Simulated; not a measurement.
# ZrIn (R-3m): notebook

The runs below take ZrIn through single point, equation of state, with revPBE.

All numbers are computed with an electronic-structure code; they aren't measurements. Logs are shortened: lines on timing, memory, paths and dates and some standing lists are left out, and cuts for length are marked.

## 1. The crystal as given

The structure is trigonal, space group R-3m (No. 166). Conventional cell: a = 3.237 Å, b = 3.237 Å, c = 15.365 Å, α = 90.00°, β = 90.00°, γ = 120.00°. Zr (site symmetry -3m) has 6 In at 3.17 Å and 6 Zr at 3.24 Å as nearest neighbours. In (site symmetry -3m) is surrounded by 6 Zr at 3.17 Å and 6 In at 3.24 Å.

The cell comes from a database or a generator and needn't be the stable form of this composition.

## 2. Single point, revPBE, spin-orbit coupling, no magnetisation, 21.84 Å³/atom (volume scaled by 0.94)

input.yaml

```yaml
crystal:
  lattice:
    - [1.5852642683, 0.915252752, 5.0170311794]
    - [-1.5852642683, 0.915252752, 5.0170311794]
    - [0.0, -1.8305055041, 5.0170311794]
  atoms:
    - { symbol: Zr, position: [0.5, 0.5000000001, 0.5] }
    - { symbol: In, position: [0.0, 0.0, 0.0] }
kpoints:
  mp_grid: { grid: [7, 7, 7] }
scf:
  occupations: { method: gaussian, width: 0.05 }
hamiltonian:
  xc: revpbe
  pseudopotentials: { kind: all_electron, lapw: { basis_error: 0.001 } }
magnetization:
  noncollinear: true
  spin_orbit: true
output:
  forces: true
  stress: true
  eigenvalues: true
```

Potentials or basis: all-electron LAPW, relativistic spinors.

Started as:

```console
dft run input.yaml --threads 1 --pin off --max-ram 3072MiB --backend cpu --events-out ev --progress --plain --runs-dir out
```

The log of the run:

```text
Warning: RAYON_NUM_THREADS=1 ignored (pool sized by the plan → 1); use --threads N
LAPW: plane waves up to 7.098 Å⁻¹, error target 1.0e-3 eV per atom; Dirac's equation on spinors; Zr in spheres of 1.525 Å, 28 of its electrons in bands; In in spheres of 1.580 Å, 21 of its electrons in bands (how accurate: hamiltonian.pseudopotentials.lapw.basis_error, Limitations)
Engine: dft, aarch64-unknown-linux-gnu
Pseudopotentials: kind: all_electron
Pseudopotential: Zr, LAPW, valence charge 28, lapw/all_electron/dirac/gaussian/Zr, Dirac's equation, gaussian nucleus
Pseudopotential: In, LAPW, valence charge 21, lapw/all_electron/dirac/gaussian/In, Dirac's equation, gaussian nucleus
Functional definition: revPBE
  parameter kappa = 1.245
  parameter beta = 0.06672455060314922
  exchange = pbe_x(kappa = kappa, mu = beta*pi^2/3)
  correlation = pbe_c(beta = beta)
non-collinear run that drives no moment, with spin-orbit: no starting moment large enough to seed its density (crystal.atoms[].spin), no starting occupations that ask for one, no magnetisation constraint and no magnetic field, so the semilocal B_xc is pinned to zero
Crystal: 2 atoms, lattice volume = 43.676 Å³
Basis set: ecut = 191.94938409179852 eV, 269 PW (Γ), FFT grids on a1−a3, a2−a3, a3, exchange–correlation at level 2
Bands: 60, of which v1, the nominal top of the filled ones, is band 49 counted from 1 (48 counted from 0)
Symmetry: 12 space group operations + 12 with time reversal
Magnetic group: BNS 166.98 (UNI 1328), of the structure as read, at distance tolerance 3.5e-5 Å
k-points: 44 of 343
Non-local potential: Zr, projectors of the file, none
Non-local potential: In, projectors of the file, none
Initial density: superposition of atomic densities (chi_scale 0.1, normalization cell, long waves kept (reshape's long-wave potential 0.00 eV rms))
Initial wavefunctions: plane waves of lowest kinetic energy (no species holds an atomic orbital)
Functional: x = revpbe(κ = 1.245, μ = 0.2195149727645171), c = pbe(β = 0.06672455060314922)
iter 1 solved again at ethr=2.64e-3 eV; its pass at ethr=1.00e-1 eV (dr2=1.29e0 eV) is discarded
SCF iter   1: F=—  HF=-258039.353596 eV  |F-HF|=—  |Δ(HF+E_count)|=         —  Δρ=2.64e-2  dr2=1.29e0  dr2_m=0.00e0 (ungated)  ethr=2.64e-3  |M|=0.00e0 ∫|m|=0.00e0 μB  β_m=0.30  ⟨swp⟩=2.0  Hψ=16284  notcnv=0
preconditioner: auto → Kerker (q_TF=auto, 2.781 Å⁻¹)  [metal: Δε(μ)=0.030 eV  Ē_g=12.309 eV  σ=0.050 eV  W_gap=0.33  n_scr=16 (ndim 8)  ℏωp=23.2 eV  f_vac=0.000  D(μ)=2.16/eV (n_scr^D=22)]
spin=Noncollinear: Kerker preconditioning applied to the charge; magnetization (m_x, m_y, m_z) channels mix plain (no charge-response kernel on spin).
SCF iter   2: F=—  HF=-258039.106557 eV  |F-HF|=—  |Δ(HF+E_count)|=   2.47e-1  Δρ=2.03e-2  dr2=7.38e-1  dr2_m=0.00e0 (ungated)  ethr=2.64e-3  |M|=0.00e0 ∫|m|=0.00e0 μB  β_m=0.47  ⟨swp⟩=2.0  Hψ=7976  notcnv=0
SCF iter   3: F=—  HF=-258038.939359 eV  |F-HF|=—  |Δ(HF+E_count)|=   1.67e-1  Δρ=1.05e-2  dr2=2.04e-1  dr2_m=0.00e0 (ungated)  ethr=1.51e-3  |M|=0.00e0 ∫|m|=0.00e0 μB  β_m=0.57  ⟨swp⟩=2.0  Hψ=7522  notcnv=0
iter 4 solved again at ethr=8.97e-6 eV; its pass at ethr=4.15e-4 eV (dr2=4.39e-3 eV) is discarded
SCF iter   4: F=—  HF=-258038.900218 eV  |F-HF|=—  |Δ(HF+E_count)|=   3.91e-2  Δρ=2.88e-3  dr2=4.40e-3  dr2_m=0.00e0 (ungated)  ethr=8.97e-6  |M|=0.00e0 ∫|m|=0.00e0 μB  β_m=0.78  ⟨swp⟩=2.0  Hψ=13558  notcnv=0
SCF iter   5: F=—  HF=-258038.903934 eV  |F-HF|=—  |Δ(HF+E_count)|=         —  Δρ=2.94e-3  dr2=1.92e-2  dr2_m=0.00e0 (ungated)  ethr=8.97e-6  |M|=0.00e0 ∫|m|=0.00e0 μB  β_m=0.61  ⟨swp⟩=2.9  Hψ=7912  notcnv=0
the basis was enlarged: its passes take 3.2 MiB over the memory plan, 1 of 1 planned eigensolver slots
SCF iter   6: F=—  HF=-258038.898584 eV  |F-HF|=—  |Δ(HF+E_count)|=   5.35e-3  Δρ=7.95e-4  dr2=1.08e-3  dr2_m=0.00e0 (ungated)  ethr=8.97e-6  |M|=0.00e0 ∫|m|=0.00e0 μB  β_m=0.81  ⟨swp⟩=2.2  Hψ=7812  notcnv=0
SCF iter   7: F=—  HF=-258038.898432 eV  |F-HF|=—  |Δ(HF+E_count)|=   1.52e-4  Δρ=3.36e-4  dr2=9.30e-5  dr2_m=0.00e0 (ungated)  ethr=2.20e-6  |M|=0.00e0 ∫|m|=0.00e0 μB  β_m=0.74  ⟨swp⟩=2.1  Hψ=7806  notcnv=0
SCF iter   8: F=—  HF=-258038.898422 eV  |F-HF|=—  |Δ(HF+E_count)|=   1.01e-5  Δρ=2.42e-4  dr2=9.14e-5  dr2_m=0.00e0 (ungated)  ethr=1.90e-7  |M|=0.00e0 ∫|m|=0.00e0 μB  β_m=0.87  ⟨swp⟩=2.0  Hψ=7798  notcnv=0
SCF iter   9: F=—  HF=-258038.898406 eV  |F-HF|=—  |Δ(HF+E_count)|=   1.54e-5  Δρ=6.63e-5  dr2=8.01e-6  dr2_m=0.00e0 (ungated)  ethr=1.87e-7  |M|=0.00e0 ∫|m|=0.00e0 μB  β_m=0.89  ⟨swp⟩=2.0  Hψ=7798  notcnv=0
SCF iter  10: F=—  HF=-258038.898405 eV  |F-HF|=—  |Δ(HF+E_count)|=   1.42e-6  Δρ=1.33e-5  dr2=3.13e-7  dr2_m=0.00e0 (ungated)  ethr=1.64e-8  |M|=0.00e0 ∫|m|=0.00e0 μB  β_m=0.84  ⟨swp⟩=2.0  Hψ=7798  notcnv=0
SCF iter  11: F=-258038.898405 eV  HF=-258038.898405 eV  |F-HF|=3.78e-10  |Δ(HF+E_count)|=   6.98e-8  Δρ=3.92e-6  dr2=8.53e-9  dr2_m=0.00e0 (ungated)  ethr=6.39e-10  |M|=0.00e0 ∫|m|=0.00e0 μB  ⟨swp⟩=2.0  Hψ=7798  notcnv=0
SCF 1 converged in 11 iterations: F = -258038.898405 eV  dr2 = 8.53e-9
SCF converged after 11 iterations
Magnetization: |M| = 0.0000 μB,  M = (+0.0000, +0.0000, +0.0000) μB
Absolute magnetization: 0.0000 μB (∫|m|)
  site 0: m = (+0.0000, +0.0000, +0.0000) μB, |m| = 0.0000 μB  (R = 1.52 Å)
  site 1: m = (+0.0000, +0.0000, +0.0000) μB, |m| = 0.0000 μB  (R = 1.58 Å)
Free energy (F): -258038.898405 eV
Harris-Foulkes:  -258038.898405 eV  (|F-HF|=3.78e-10)
Internal energy: -258038.894472 eV  (E = F + TS)
E sigma→0 (E₀):  -258038.896438 eV
Entropy (-TS):   -0.003933 eV (-1.967 meV/atom)
Fermi energy:    16.804503 eV
--- Per-component energies (eV) ---
  E_band       = -3827.196413
  E_kinetic    = 269432.843331
  E_xc         = -7479.565921
  E_electrostatic = -519992.171882  (all electrons and nuclei)
  E_smearing   = -0.003933  (= −TS)
  E_closure    = 0.000000  (closes the sum)
  E_atoms      = -258029.426784  (free atoms, spherical and without spin; not in F)
  Σ components = -258038.898405   (vs F -258038.898405, Δ=0.00e0)
  Basis errors (estimates in eV, not in F): energy 2.0e-4 per atom: plane waves 1.6e-4 (8.3e-5 summed), levels above the bands 0.0e0, relativity 1.0e-7, radial functions 4.0e-5, core shells 5.3e-8; eigenvalues (radial functions only) 1.6e-6; not estimated: angular momenta, meshes, grids; target (lapw.basis_error) 1.0e-3; muffin-tin radii Zr 1.525 Å, In 1.580 Å
--- Forces (eV/Å), atoms counted from 1 ---
  atom   1  Zr    -0.00000000     0.00000000     0.00000000
  atom   2  In    -0.00000000     0.00000000     0.00000000
  max |Σ_I F_I| component: 1.79e-29 eV/Å
--- Stress (GPa, compression-positive) ---
        7.189840      -0.000000       0.000000
       -0.000000       7.189840      -0.000000
        0.000000      -0.000000       7.376816
  P = ⅓ Tr σ = 7.2522 GPa (72.522 kbar)
--- Band table (eV; the first three rows and the last of 44) ---
  k-point 0: bands = ["-304.0814", "-304.0814", "-290.4205", "-290.4205", "-290.4106", "-290.4106", "-153.3399", "-153.3399", "-153.3315", "-153.3315", "-150.8437", "-150.8437", "-150.8422", "-150.8422", "-150.8315", "-150.8315", "-98.3765", "-98.3765", "-61.4678", "-61.4678", "-54.8595", "-54.8595", "-54.8035", "-54.8035", "-31.9216", "-31.9216", "-10.9740", "-10.9740", "-9.3132", "-9.3132", "-8.9365", "-8.9365", "1.9033", "1.9033", "1.9971", "1.9971", "2.6998", "2.6998", "2.8383", "2.8383", "2.9650", "2.9650", "7.7760", "7.7760", "14.3374", "14.3374", "15.2974", "15.2974", "18.0829", "18.0829", "18.1911", "18.1911", "20.2440", "20.2440", "20.3120", "20.3120", "21.8656", "21.8656", "27.0164", "27.0164"]
  k-point 1: bands = ["-304.0814", "-304.0814", "-290.4205", "-290.4205", "-290.4106", "-290.4106", "-153.3399", "-153.3399", "-153.3315", "-153.3315", "-150.8437", "-150.8437", "-150.8422", "-150.8422", "-150.8315", "-150.8315", "-98.3764", "-98.3764", "-61.4685", "-61.4685", "-54.8612", "-54.8612", "-54.8039", "-54.8039", "-31.9019", "-31.9019", "-11.0084", "-11.0084", "-9.3544", "-9.3544", "-9.0330", "-9.0330", "1.9185", "1.9185", "2.0193", "2.0193", "2.7280", "2.7280", "2.8512", "2.8512", "2.9442", "2.9442", "8.2437", "8.2437", "14.7013", "14.7013", "15.3724", "15.3724", "17.5494", "17.5494", "18.6787", "18.6787", "19.9145", "19.9145", "20.1858", "20.1858", "21.9712", "21.9712", "24.8423", "24.8423"]
  k-point 2: bands = ["-304.0814", "-304.0814", "-290.4205", "-290.4205", "-290.4106", "-290.4106", "-153.3399", "-153.3399", "-153.3315", "-153.3315", "-150.8437", "-150.8437", "-150.8422", "-150.8422", "-150.8315", "-150.8315", "-98.3761", "-98.3761", "-61.4699", "-61.4699", "-54.8651", "-54.8651", "-54.8047", "-54.8047", "-31.8572", "-31.8572", "-11.1049", "-11.1049", "-9.4808", "-9.4808", "-9.1819", "-9.1819", "1.9192", "1.9192", "2.0518", "2.0518", "2.7730", "2.7730", "2.8811", "2.8811", "2.9647", "2.9647", "9.6231", "9.6231", "14.6277", "14.6277", "15.8022", "15.8022", "17.0538", "17.0538", "19.1809", "19.1809", "19.3161", "19.3161", "20.1563", "20.1563", "22.2517", "22.2517", "22.7474", "22.7474"]
  k-point 43: bands = ["-304.0814", "-304.0814", "-290.4205", "-290.4205", "-290.4106", "-290.4106", "-153.3399", "-153.3399", "-153.3315", "-153.3315", "-150.8437", "-150.8437", "-150.8422", "-150.8422", "-150.8315", "-150.8315", "-98.3764", "-98.3764", "-61.4685", "-61.4685", "-54.8612", "-54.8612", "-54.8039", "-54.8039", "-31.9016", "-31.9016", "-11.0125", "-11.0125", "-9.3613", "-9.3613", "-9.0334", "-9.0334", "1.9205", "1.9205", "2.0214", "2.0214", "2.7308", "2.7308", "2.8532", "2.8532", "2.9451", "2.9451", "9.0533", "9.0533", "12.3731", "12.3731", "16.3270", "16.3270", "17.4278", "17.4278", "18.5507", "18.5507", "19.3265", "19.3265", "19.9244", "19.9244", "24.9580", "24.9580", "25.4809", "25.4809"]
```

Run time: 1.8 min. Hardware: 1 thread of Arm Neoverse V2, shared host; peak memory 0.58 GiB.

What came out:

* Free energy: -258038.8984 eV
* Pressure: 7.3 GPa
* Band gap on the k mesh: none (metal or under the smearing width)

Caveat: the k mesh is thin for a metal, which can move the energy by tens of meV per atom.

## 3. Single point, revPBE, spin-orbit coupling, no magnetisation, 22.30 Å³/atom (volume scaled by 0.96)

input.yaml: that of step 2 with these lines changed.

```diff
@@ -2,5 +2,5 @@
   lattice:
-    - [1.5852642683, 0.915252752, 5.0170311794]
-    - [-1.5852642683, 0.915252752, 5.0170311794]
-    - [0.0, -1.8305055041, 5.0170311794]
+    - [1.596428469, 0.9216984063, 5.052363549]
+    - [-1.596428469, 0.9216984063, 5.052363549]
+    - [0.0, -1.8433968127, 5.052363549]
   atoms:
```

Potentials or basis: all-electron LAPW, relativistic spinors.

Started as:

```console
dft run input.yaml --threads 1 --pin off --max-ram 3072MiB --backend cpu --events-out ev --progress --plain --runs-dir out
```

Run time: 92 s. Hardware: 1 thread of Arm Neoverse V2, shared host; peak memory 0.54 GiB.

The run converged. Its results:

* Free energy: -258038.9340 eV
* Pressure: 5.0 GPa
* Band gap on the k mesh: none (metal or under the smearing width)

Caveat: the k mesh is thin for a metal, which can move the energy by tens of meV per atom.

## 4. Single point, revPBE, spin-orbit coupling, no magnetisation, 22.77 Å³/atom (volume scaled by 0.98)

input.yaml: that of step 3 with these lines changed.

```diff
@@ -2,5 +2,5 @@
   lattice:
-    - [1.596428469, 0.9216984063, 5.052363549]
-    - [-1.596428469, 0.9216984063, 5.052363549]
-    - [0.0, -1.8433968127, 5.052363549]
+    - [1.6074386684, 0.9280551479, 5.0872085366]
+    - [-1.6074386684, 0.9280551479, 5.0872085366]
+    - [0.0, -1.8561102959, 5.0872085366]
   atoms:
```

Started as:

```console
dft run input.yaml --threads 1 --pin off --max-ram 3072MiB --backend cpu --events-out ev --progress --plain --runs-dir out
```

Run time: 80 s. Hardware: 1 thread of Arm Neoverse V2, shared host; peak memory 0.54 GiB.

Results (log left out):

- Free energy: -258038.9573 eV
- Pressure: 3.0 GPa
- Band gap on the k mesh: none (metal or under the smearing width)

Caveat: the k mesh is thin for a metal, which can move the energy by tens of meV per atom.

## 5. Single point, revPBE, spin-orbit coupling, no magnetisation, 23.23 Å³/atom

input.yaml: that of step 4 with these lines changed.

```diff
@@ -2,5 +2,5 @@
   lattice:
-    - [1.6074386684, 0.9280551479, 5.0872085366]
-    - [-1.6074386684, 0.9280551479, 5.0872085366]
-    - [0.0, -1.8561102959, 5.0872085366]
+    - [1.61830007, 0.934325981, 5.12158261]
+    - [-1.61830007, 0.934325981, 5.12158261]
+    - [0.0, -1.8686519621, 5.12158261]
   atoms:
```

Started as:

```console
dft run input.yaml --threads 1 --pin off --max-ram 3072MiB --backend cpu --events-out ev --progress --plain --runs-dir out
```

Wall time 80 s (1 thread of Arm Neoverse V2, shared host); peak memory 0.55 GiB.

It converged, with:

- Free energy: -258038.9696 eV
- Pressure: 1.2 GPa
- Band gap on the k mesh: none (metal or under the smearing width)

Caveat: the k mesh is thin for a metal, which can move the energy by tens of meV per atom.

## 6. Single point, revPBE, spin-orbit coupling, no magnetisation, 23.70 Å³/atom (volume scaled by 1.02)

input.yaml: that of step 5 with these lines changed.

```diff
@@ -2,5 +2,5 @@
   lattice:
-    - [1.61830007, 0.934325981, 5.12158261]
-    - [-1.61830007, 0.934325981, 5.12158261]
-    - [0.0, -1.8686519621, 5.12158261]
+    - [1.6290176013, 0.9405137506, 5.1555013641]
+    - [-1.6290176013, 0.9405137506, 5.1555013641]
+    - [0.0, -1.8810275013, 5.1555013641]
   atoms:
```

Potentials or basis: all-electron LAPW, relativistic spinors.

Started as:

```console
dft run input.yaml --threads 1 --pin off --max-ram 3072MiB --backend cpu --events-out ev --progress --plain --runs-dir out
```

It took 80 s on 1 thread of Arm Neoverse V2, shared host; peak memory 0.54 GiB.

It converged, with:

```yaml
Free_energy: -258038.9719 eV
Pressure: -0.4 GPa
Band_gap_on_the_k_mesh: none (metal or under the smearing width)
```

Caveat: the k mesh is thin for a metal, which can move the energy by tens of meV per atom.

## 7. Single point, revPBE, spin-orbit coupling, no magnetisation, 24.16 Å³/atom (volume scaled by 1.04)

input.yaml: that of step 6 with these lines changed.

```diff
@@ -2,5 +2,5 @@
   lattice:
-    - [1.6290176013, 0.9405137506, 5.1555013641]
-    - [-1.6290176013, 0.9405137506, 5.1555013641]
-    - [0.0, -1.8810275013, 5.1555013641]
+    - [1.6395959341, 0.9466211539, 5.1889795838]
+    - [-1.6395959341, 0.9466211539, 5.1889795838]
+    - [0.0, -1.8932423079, 5.1889795838]
   atoms:
```

Started as:

```console
dft run input.yaml --threads 1 --pin off --max-ram 3072MiB --backend cpu --events-out ev --progress --plain --runs-dir out
```

It took 85 s on 1 thread of Arm Neoverse V2, shared host; peak memory 0.57 GiB.

The run converged. Its results:

```yaml
Free_energy: -258038.9653 eV
Pressure: -1.9 GPa
Band_gap_on_the_k_mesh: none (metal or under the smearing width)
```

Caveat: the k mesh is thin for a metal, which can move the energy by tens of meV per atom.

## 8. Single point, revPBE, spin-orbit coupling, no magnetisation, 24.63 Å³/atom (volume scaled by 1.06)

input.yaml: that of step 7 with these lines changed.

```diff
@@ -2,5 +2,5 @@
   lattice:
-    - [1.6395959341, 0.9466211539, 5.1889795838]
-    - [-1.6395959341, 0.9466211539, 5.1889795838]
-    - [0.0, -1.8932423079, 5.1889795838]
+    - [1.6500395019, 0.9526507505, 5.2220313003]
+    - [-1.6500395019, 0.9526507505, 5.2220313003]
+    - [0.0, -1.9053015012, 5.2220313003]
   atoms:
```

Started as:

```console
dft run input.yaml --threads 1 --pin off --max-ram 3072MiB --backend cpu --events-out ev --progress --plain --runs-dir out
```

Wall time 85 s (1 thread of Arm Neoverse V2, shared host); peak memory 0.55 GiB.

It converged, with:

```yaml
Free_energy: -258038.9507 eV
Pressure: -3.2 GPa
Band_gap_on_the_k_mesh: none (metal or under the smearing width)
```

Caveat: the k mesh is thin for a metal, which can move the energy by tens of meV per atom.

## 9. Equation of state, revPBE, spin-orbit coupling, no magnetisation

Potentials or basis: all-electron LAPW, relativistic spinors.

No new run: the results of the series are fitted here.

Results:

| Quantity | Value |
| --- | --- |
| Equilibrium volume | 23.58 Å³/atom |
| Bulk modulus at fixed shape and positions | 80 GPa |
| Pressure derivative of the bulk modulus | 4.3 |

Energy against volume, from the lowest point:
```
volume (Å³/atom)  energy (meV/atom)
          21.838              36.77
          22.303              18.99
          22.767               7.31
          23.232               1.16
          23.696               0.00
          24.161               3.30
          24.626              10.63
```

Caveat: the cell was scaled at fixed shape and fractional positions, which overstates the stiffness of a crystal with free parameters, most of all of layers and chains.
